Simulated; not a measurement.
# SbPt: stress in a strained cell

Aim: deform SbPt (equal xx and yy strain of -2 %) and compute stress, forces and field gradients with LAPW, PAW and all-electron datasets made for the crystal.

Program: an electronic-structure code. Level of theory: DFT LDA, scalar-relativistic. These are calculated values, not measurements.

## Step 1: The system as given

It takes space group P6_3/mmc (No. 194, hexagonal). Conventional cell: a = 4.130 Å, b = 4.130 Å, c = 5.472 Å, α = 90.00°, β = 90.00°, γ = 120.00°. Around Sb (site symmetry -6m2) lie 6 Pt at 2.75 Å. Pt (site symmetry -3m) is surrounded by 2 Pt at 2.74 Å and 6 Sb at 2.75 Å.

As a file:

```
CELL_PARAMETERS angstrom
4.13000 0.00000 0.00000
-2.06500 3.57668 0.00000
0.00000 0.00000 5.47200
ATOMIC_POSITIONS crystal
Sb 0.33333 0.66667 0.25000
Sb 0.66667 0.33333 0.75000
Pt 0.00000 0.00000 0.00000
Pt 0.00000 0.00000 0.50000
```

Atoms are numbered in the order of the input: Sb1, Sb2, Pt3, Pt4.

## Step 2: After the deformation

Space group P6_3/mmc before, P6_3/mmc after.

## Step 3: All-electron LAPW

Contents of input.yaml:

```yaml
crystal:
  lattice:
    - [4.0473979132, 0.0, 0.0]
    - [-2.0236989566, 3.505149412, 0.0]
    - [0.0, 0.0, 5.472]
  atoms:
    - { symbol: Sb, position: [0.3333333333, 0.6666666667, 0.25] }
    - { symbol: Sb, position: [0.6666666667, 0.3333333333, 0.75] }
    - { symbol: Pt, position: [0.0, 0.0, 0.0] }
    - { symbol: Pt, position: [0.0, 0.0, 0.5] }
kpoints:
  mp_grid: { grid: [11, 11, 8] }
  band_path:
    path:
      - [0.0, 0.0, 0.0]
      - [0.5, 0.0, 0.0]
      - [0.3333333333, 0.3333333333, 0.0]
      - [0.0, 0.0, 0.0]
      - [0.0, 0.0, 0.5]
      - [0.5, 0.0, 0.5]
      - [0.3333333333, 0.3333333333, 0.5]
      - [0.0, 0.0, 0.5]
      - [0.5, 0.0, 0.5]
    npoints: 5
scf:
  occupations: { method: fermi_dirac, width: 0.08 }
hamiltonian:
  xc: lda
  pseudopotentials: { kind: all_electron, lapw: { basis_error: 0.0005 } }
output:
  forces: true
  stress: true
  eigenvalues: true
```

Launch:

```
dft run input.yaml --threads 1 --pin off --max-ram 4096MiB --backend cpu --events-out ev --progress --plain --runs-dir out
```

Log, cut to the lines that bear on the results:

```text
LAPW: plane waves up to 8.911 Å⁻¹, error target 5.0e-4 eV per atom; small_component_spin mean_spin; Sb in spheres of 1.345 Å, 23 of its electrons in bands, Dirac shells []; Pt in spheres of 1.362 Å, 42 of its electrons in bands, Dirac shells []
[...]
Pseudopotentials: kind: all_electron
Pseudopotential: Sb, LAPW, valence charge 23, Koelling and Harmon's equation, gaussian nucleus
Pseudopotential: Pt, LAPW, valence charge 42, Koelling and Harmon's equation, gaussian nucleus
Functional definition: SPW92
[...]
Crystal: 4 atoms, lattice volume = 77.630 Å³
Basis set: ecut = 302.5199922611575 eV, 939 PW (Γ), exchange–correlation at level 2
Bands: 78, of which v1, the nominal top of the filled ones, is band 65 counted from 1 (64 counted from 0)
Symmetry: 24 space group operations
Space group: P63/mmc (ITA 194), of the structure as read, at distance tolerance 4.3e-5 Å
k-points: 80 of 968
[...]
SCF iter   1: F=—  HF=-1353800.528318 eV  |F-HF|=—  |Δ(HF+E_count)|=         —  Δρ=2.41e-2  dr2=2.64e-1  ethr=2.02e-4  ⟨swp⟩=2.9  Hψ=40206  notcnv=0
[...]
the basis was enlarged: its passes take 897.3 KiB over the memory plan, 1 of 1 planned eigensolver slots
[...]
SCF iter   7: F=-1353799.929841 eV  HF=-1353799.929841 eV  |F-HF|=4.66e-10  |Δ(HF+E_count)|=   9.12e-7  Δρ=7.78e-6  dr2=2.50e-8  ethr=7.55e-10  ⟨swp⟩=2.0  Hψ=17810  notcnv=0
[...]
NSCF: frozen V_eff on 41 k-points
SCF converged after 7 iterations
Free energy (F): -1353799.929841 eV
[...]
E sigma→0 (E₀):  -1353799.908971 eV
Entropy (-TS):   -0.041740 eV (-10.435 meV/atom)
Fermi energy:    21.632774 eV
[...]
--- Forces (eV/Å), atoms counted from 1 ---
  atom   1  Sb     0.00000000    -0.00000000     0.00000000
  atom   2  Sb    -0.00000000     0.00000000     0.00000000
  atom   3  Pt     0.00000000     0.00000000     0.00000000
  atom   4  Pt    -0.00000000    -0.00000000     0.00000000
[...]
--- Stress (GPa, compression-positive) ---
        7.452954      -0.000000       0.000000
        0.000000       7.452954       0.000000
        0.000000       0.000000       4.255749
  P = ⅓ Tr σ = 6.3872 GPa (63.872 kbar)
--- Band table (eV; the first three rows and the last of 80) ---
[...]
```

Wall time 3.6 min (1 thread of Arm Neoverse V1, shared host); peak memory 1.2 GiB.

Result: pressure 6.39 GPa; no gap.

## Step 4: PAW with frozen cores

Contents of input.yaml:

```yaml
crystal:
  lattice:
    - [4.0473979132, 0.0, 0.0]
    - [-2.0236989566, 3.505149412, 0.0]
    - [0.0, 0.0, 5.472]
  atoms:
    - { symbol: Sb, position: [0.3333333333, 0.6666666667, 0.25] }
    - { symbol: Sb, position: [0.6666666667, 0.3333333333, 0.75] }
    - { symbol: Pt, position: [0.0, 0.0, 0.0] }
    - { symbol: Pt, position: [0.0, 0.0, 0.5] }
kpoints:
  mp_grid: { grid: [11, 11, 8] }
scf:
  occupations: { method: fermi_dirac, width: 0.08 }
hamiltonian:
  xc: lda
  pseudopotentials: { kind: paw }
output:
  forces: true
  stress: true
  eigenvalues: true
  efg: { contact_densities: true }
  write_density: true
  write_potential: true
  elf: true
  volumetric_format: npy
```

Launch:

```
dft run input.yaml --threads 1 --pin off --max-ram 4096MiB --backend cpu --events-out ev --progress --plain --runs-dir out
```

Log, cut to the lines that bear on the results:

```text
Sb, Pt: output.efg is read without spin–orbit coupling, which moves field gradients at and beside such atoms by some per cent and up to a factor of two; PAW files take it under magnetization.noncollinear and magnetization.spin_orbit
[...]
Pseudopotentials: kind: paw
Pseudopotential: Sb, paw, valence charge 15, recommended cutoff 420 eV (normal)
Pseudopotential: Pt, paw, valence charge 18, recommended cutoff 420 eV (normal)
[... 1 set-up line as earlier in the session ...]
[...]
Crystal: 4 atoms, lattice volume = 77.630 Å³
Basis set: ecut = 420 eV, 1519 PW (Γ)
Bands: 40, of which v1, the nominal top of the filled ones, is band 33 counted from 1 (32 counted from 0)
[... 2 set-up lines as earlier in the session ...]
k-points: 80 of 968
[...]
--- Stress (GPa, compression-positive) ---
        7.419194      -0.000000       0.000000
        0.000000       7.419194       0.000000
        0.000000       0.000000       4.232133
  P = ⅓ Tr σ = 6.3568 GPa (63.568 kbar)
--- PAW observables at the nuclei: V_zz in 10²¹ V/m², potentials from the cell's mean, atoms counted from 1 ---
  atom   1  Sb V_zz =    +1.568618   η = 0.0000   by run symmetry: allowed
            electrostatic potential = -8418.481501 V   contact ρ = 1344736.177563 e/Å³
  atom   2  Sb V_zz =    +1.568618   η = 0.0000   by run symmetry: allowed
            electrostatic potential = -8418.481501 V   contact ρ = 1344736.177563 e/Å³
  atom   3  Pt V_zz =    -3.452507   η = 0.0000   by run symmetry: allowed
            electrostatic potential = -16122.023337 V   contact ρ = 12038615.885021 e/Å³
  atom   4  Pt V_zz =    -3.452507   η = 0.0000   by run symmetry: allowed
            electrostatic potential = -16122.023337 V   contact ρ = 12038615.885021 e/Å³
--- Band table (eV; the first three rows and the last of 80) ---
[...]
```

Wall time 21 s (1 thread of Arm Neoverse V1, shared host); peak memory 0.52 GiB.

Read from it: pressure 6.36 GPa; no gap; Vzz Sb1 1.57 (η = 0.00), Pt3 -3.45 (η = 0.00) (10²¹ V/m²).

Density in a lattice plane of the grid's cell (edges 4.05 and 5.47 Å, at 0.000 of the third edge), which holds Pt.

Ten even steps from '0' (0.14 e/Å³) to '9' (12.05 e/Å³):
```
875200000000000257
442100000000000124
110000000000000001
000000000000000000
000000000000000000
000000000000000000
110000000000000001
442100000000000124
875200000000000257
996310000000001369
875200000000000257
442100000000000124
110000000000000001
000000000000000000
000000000000000000
000000000000000000
110000000000000001
442100000000000124
875200000000000257
996310000000001369
```
Columns run along the first of these edges and rows up along the second, over one cell in 18 and 20 even steps from the bottom left corner. Atoms in the plane (fractional): Pt at (0.00, 0.00), Pt at (0.00, 0.50).

ELF in the same plane.

Values, 12 rows by 8 columns:
```
0.66 0.56 0.32 0.31 0.28 0.31 0.32 0.56
0.36 0.30 0.31 0.36 0.34 0.36 0.31 0.30
0.30 0.28 0.32 0.36 0.34 0.36 0.32 0.28
0.36 0.30 0.31 0.36 0.34 0.36 0.31 0.30
0.66 0.56 0.32 0.31 0.28 0.31 0.32 0.56
0.67 0.64 0.35 0.27 0.20 0.27 0.35 0.64
0.66 0.56 0.32 0.31 0.28 0.31 0.32 0.56
0.36 0.30 0.31 0.36 0.34 0.36 0.31 0.30
0.30 0.28 0.32 0.36 0.34 0.36 0.32 0.28
0.36 0.30 0.31 0.36 0.34 0.36 0.31 0.30
0.66 0.56 0.32 0.31 0.28 0.31 0.32 0.56
0.67 0.64 0.35 0.27 0.20 0.27 0.35 0.64
```
Columns run along the first of these edges and rows up along the second, over one cell in 8 and 12 even steps from the bottom left corner. Atoms in the plane (fractional): Pt at (0.00, 0.00), Pt at (0.00, 0.50).

Both are smooth fields of the valence electrons: close to the nuclei they are not physical.

## Step 5: All-electron PAW on datasets made for the crystal

Changes to input.yaml since step 4:

```diff
@@ -16,3 +16,3 @@
   xc: lda
-  pseudopotentials: { kind: paw }
+  pseudopotentials: { kind: all_electron, datasets: crystal }
 output:
@@ -22,5 +22 @@
   efg: { contact_densities: true }
-  write_density: true
-  write_potential: true
-  elf: true
-  volumetric_format: npy
```

Launch:

```
dft run input.yaml --threads 1 --pin off --max-ram 4096MiB --backend cpu --events-out ev --progress --plain --runs-dir out
```

Log:

```text
hamiltonian.pseudopotentials.datasets: crystal makes datasets for this crystal and solves the spheres of its atoms anew in each pass: cutoff 260.0 eV, the density's 1040.0 eV; for an error of 0.50 meV an atom under PBE, 2.0 meV for the cell; an energy difference from a run of another recipe may be off by several times the error for the cell, under r2SCAN by more, where some 0.1 meV an atom stays at smaller errors; Sb in spheres of 1.349 Å, 5 of its electrons in bands, 10 on its site; Pt in spheres of 1.355 Å, 10 of its electrons in bands, 8 on its site; only band paths and densities of states list, in semicore columns, the levels of the semicore shells that are solved separately: 4d of Sb, 5s of Pt, 5p of Pt
band count auto-derived: 21 (N_el = 30.0; filled up to band 15; 19 by the electrons, moments and atoms)
Sb, Pt: output.efg is read without spin–orbit coupling, which moves field gradients at and beside such atoms by some per cent and up to a factor of two; PAW files take it under magnetization.noncollinear and magnetization.spin_orbit
Engine: dft
[... 1 set-up line as earlier in the session ...]
Pseudopotential: Sb, paw, valence charge 15, recommended cutoff 260 eV (normal), Koelling and Harmon's equation, gaussian nucleus
Pseudopotential: Pt, paw, valence charge 18, recommended cutoff 260 eV (normal), Koelling and Harmon's equation, gaussian nucleus
[... 1 set-up line as earlier in the session ...]
  exchange = slater_x
  correlation = pw_c
Crystal: 4 atoms, lattice volume = 77.630 Å³
Basis set: ecut = 260 eV, 735 PW (Γ)
Bands: 21, of which v1, the nominal top of the filled ones, is band 15 counted from 1 (14 counted from 0)
[... 2 set-up lines as earlier in the session ...]
k-points: 80 of 968
Non-local potential: Sb, projectors of the file, l = 0: 1, l = 1: 1
Non-local potential: Pt, projectors of the file, l = 0: 1, l = 1: 1, l = 2: 2
PAW form: soft (Blöchl's): semilocal exchange-correlation on the pseudo side does not see the compensation charge
PAW one-centre angular grid: Sb, 110 points (default); XC on its mesh's 1857 points in the sphere
PAW one-centre angular grid: Pt, 590 points (default); XC on its mesh's 1811 points in the sphere
Initial density: superposition of atomic densities (neutral atoms: chi_scale 0, normalization atom)
Initial wavefunctions: pseudopotential atomic-orbital guess
Functional: x = slater, c = lda
iter 1 solved again at ethr=2.27e-2 eV; its pass at ethr=1.00e-1 eV (dr2=6.80e0 eV) is discarded
SCF iter   1: F=—  HF=-1353800.934424 eV  |F-HF|=—  |Δ(HF+E_count)|=         —  Δρ=7.54e-2  dr2=4.31e0  ethr=2.27e-2  ⟨swp⟩=3.1  Hψ=10908  notcnv=0
preconditioner: auto → Kerker (q_TF=auto, 2.328 Å⁻¹)  [metal: Δε(μ)=0.069 eV  Ē_g=8.368 eV  σ=0.080 eV  W_gap=0.21  n_scr=22 (ndim 8)  ℏωp=23.1 eV  f_vac=0.000  D(μ)=1.68/eV (n_scr^D=8)]
SCF iter   2: F=—  HF=-1353800.208652 eV  |F-HF|=—  |Δ(HF+E_count)|=   7.26e-1  Δρ=3.27e-2  dr2=7.42e-1  ethr=1.44e-2  ⟨swp⟩=3.0  Hψ=3528  notcnv=0
SCF iter   3: F=—  HF=-1353799.913944 eV  |F-HF|=—  |Δ(HF+E_count)|=   2.95e-1  Δρ=8.89e-3  dr2=1.05e-1  ethr=2.47e-3  ⟨swp⟩=3.2  Hψ=4010  notcnv=0
iter 4 solved again at ethr=2.01e-5 eV; its pass at ethr=3.51e-4 eV (dr2=6.04e-3 eV) is discarded
SCF iter   4: F=—  HF=-1353799.932444 eV  |F-HF|=—  |Δ(HF+E_count)|=   1.85e-2  Δρ=2.21e-3  dr2=6.03e-3  ethr=2.01e-5  ⟨swp⟩=2.0  Hψ=8588  notcnv=0
SCF iter   5: F=—  HF=-1353799.930543 eV  |F-HF|=—  |Δ(HF+E_count)|=   1.90e-3  Δρ=1.15e-3  dr2=1.12e-3  ethr=2.01e-5  ⟨swp⟩=2.0  Hψ=2932  notcnv=0
SCF iter   6: F=—  HF=-1353799.930222 eV  |F-HF|=—  |Δ(HF+E_count)|=   3.21e-4  Δρ=3.33e-4  dr2=1.46e-4  ethr=3.75e-6  ⟨swp⟩=2.4  Hψ=2964  notcnv=0
SCF iter   7: F=—  HF=-1353799.930187 eV  |F-HF|=—  |Δ(HF+E_count)|=   3.45e-5  Δρ=1.13e-4  dr2=1.36e-5  ethr=4.87e-7  ⟨swp⟩=2.4  Hψ=2977  notcnv=0
SCF iter   8: F=—  HF=-1353799.930186 eV  |F-HF|=—  |Δ(HF+E_count)|=   1.22e-6  Δρ=6.09e-5  dr2=4.34e-6  ethr=4.52e-8  ⟨swp⟩=3.0  Hψ=3173  notcnv=0
SCF iter   9: F=—  HF=-1353799.930185 eV  |F-HF|=—  |Δ(HF+E_count)|=   4.98e-7  Δρ=1.17e-5  dr2=1.70e-7  ethr=1.45e-8  ⟨swp⟩=2.3  Hψ=2966  notcnv=0  defer=1
SCF iter  10: F=-1353799.930185 eV  HF=-1353799.930185 eV  |F-HF|=2.05e-8  |Δ(HF+E_count)|=   5.49e-8  Δρ=4.25e-6  dr2=2.36e-8  ethr=5.68e-10  ⟨swp⟩=3.0  Hψ=3730  notcnv=0
SCF 1 converged in 10 iterations: F = -1353799.930180 eV  dr2 = 2.36e-8
  Residual-converged pass: ⟨swp⟩=3.1  Hψ=3802  notcnv=0  max |occ|·‖R‖ = 6.6e-6 eV (tolerance 6.7e-6 eV)  dr2=2.42e-8  dr2_onsite=9.22e-9  max |Δocc| = 2.8e-9
SCF converged after 10 iterations
Free energy (F): -1353799.930180 eV
Harris-Foulkes:  -1353799.930180 eV  (|F-HF|=2.05e-8)
Internal energy: -1353799.888440 eV  (E = F + TS)
E sigma→0 (E₀):  -1353799.909310 eV
Entropy (-TS):   -0.041739 eV (-10.435 meV/atom)
Past the cutoff: the bands carry plane waves up to 1.75 times it, of which those up to 1.5 times it add -0.000396 eV an atom, each by itself; the spheres take 0.000394 eV an atom off the energy for waves past 1.75 times it
By the cutoff:   a pressure is off by up to 0.008 GPa (1.2 times the spheres' own share and the shells' term, over an atom's volume, and 0.004 GPa: a bound that held against runs at twice the plane waves)
Past the cutoffs: a stress includes 0.0008 GPa for waves and charges beyond them, in addition to the slope of what the spheres take
In the spheres:  the bands' charges fall short by 1.9e-6 e at most (sound up to 1e-3), those of shells solved beside the bands by 1.1e-6 e (sound up to 5e-4)
Fermi energy:    21.632778 eV
--- Per-component energies (eV) ---
  The terms above E_closure are by the made datasets' own strengths, without shells solved beside the bands.
--- Forces (eV/Å), atoms counted from 1 ---
  atom   1  Sb     0.00000000    -0.00000000     0.00000000
  atom   2  Sb    -0.00000000     0.00000000     0.00000000
  atom   3  Pt     0.00000000    -0.00000000    -0.00000000
  atom   4  Pt     0.00000000     0.00000000     0.00000000
  max |Σ_I F_I| component: 9.25e-18 eV/Å
--- Stress (GPa, compression-positive) ---
        7.456453      -0.000000       0.000000
        0.000000       7.456453       0.000000
        0.000000       0.000000       4.258691
  P = ⅓ Tr σ = 6.3905 GPa (63.905 kbar)
  It holds what live shells' own plane waves past their cutoff add
--- PAW observables at the nuclei: V_zz in 10²¹ V/m², potentials from the cell's mean, atoms counted from 1 ---
  atom   1  Sb V_zz =    +1.671408   η = 0.0000   by run symmetry: allowed
            electrostatic potential = -8414.339816 V   contact ρ = 1344588.329552 e/Å³
  atom   2  Sb V_zz =    +1.671408   η = 0.0000   by run symmetry: allowed
            electrostatic potential = -8414.339816 V   contact ρ = 1344588.329552 e/Å³
  atom   3  Pt V_zz =    -3.312378   η = 0.0000   by run symmetry: allowed
            electrostatic potential = -16115.505536 V   contact ρ = 12031254.639992 e/Å³
  atom   4  Pt V_zz =    -3.312378   η = 0.0000   by run symmetry: allowed
            electrostatic potential = -16115.505536 V   contact ρ = 12031254.639992 e/Å³
--- Band table (eV; the first three rows and the last of 80) ---
  k-point 0: bands = ["8.2088", "12.2773", "14.1562", "15.2954", "15.2954", "15.4185", "16.9056", "16.9056", "17.7634", "17.7634", "19.2087", "19.2087", "21.5667", "21.5667", "22.2360", "23.9268", "24.0986", "25.5099", "25.5099"]
  k-point 1: bands = ["8.2936", "11.8085", "14.6818", "15.3644", "15.3644", "15.5336", "16.9610", "16.9610", "17.6335", "17.6335", "18.9970", "18.9970", "21.7840", "21.8720", "21.8720", "23.3484", "24.4531", "25.4299", "25.4299"]
  k-point 2: bands = ["8.5454", "10.9954", "15.5680", "15.5680", "15.6227", "15.8589", "17.1240", "17.1240", "17.2817", "17.2817", "18.5712", "18.5712", "20.9436", "22.2728", "22.5556", "22.5556", "25.1356", "25.1781", "25.1781"]
  k-point 79: bands = ["11.0759", "11.0759", "15.0846", "15.0846", "15.6249", "15.6249", "16.6732", "16.6732", "17.7283", "17.7283", "17.9456", "17.9456", "19.2011", "19.2011", "19.9441", "19.9441", "25.8397", "25.8397", "27.0281"]
```

Run time: 39 s. Hardware: 1 thread of Arm Neoverse V1, shared host; peak memory 0.95 GiB.

In short: pressure 6.39 GPa; no gap; Vzz Sb1 1.67 (η = 0.00), Pt3 -3.31 (η = 0.00) (10²¹ V/m²).

## Step 6: Stress and forces compared

Stress (GPa, compression positive):

```
          method    xx    yy    zz    yz    xz    xy
            LAPW  7.45  7.45  4.26  0.00  0.00  0.00
             PAW  7.42  7.42  4.23  0.00  0.00  0.00
crystal datasets  7.46  7.46  4.26  0.00  0.00  0.00
```

```
          method  pressure (GPa)  Vzz Sb1 (10²¹ V/m²)  Vzz Pt3 (10²¹ V/m²)  SCF cycles, by the record's count
            LAPW            6.39                    –                    –                                  7
             PAW            6.36                 1.57                -3.45                                  6
crystal datasets            6.39                 1.67                -3.31                                 10
```

## Step 7: Results

| quantity | value |
| --- | --- |
| pressure | LAPW 6.39, PAW 6.36, crystal datasets 6.39 GPa |
| largest shear or deviatoric stress (LAPW) | 2.13 GPa |

**Reading.** The largest part of the stress beyond the pressure is 2.13 GPa in size, in the zz component; the atoms are carried along and not relaxed. No run of the undeformed cell stands beside it, so pressure and stress hold what the given cell had before the change, as far as its symmetry allows. PAW: stress within 0.04 GPa of LAPW. Crystal datasets: stress within 0.01 GPa of LAPW. Spin-orbit coupling is left out, though the cell holds Pt; in elements this heavy it can shift bands and gaps by tenths of an eV.
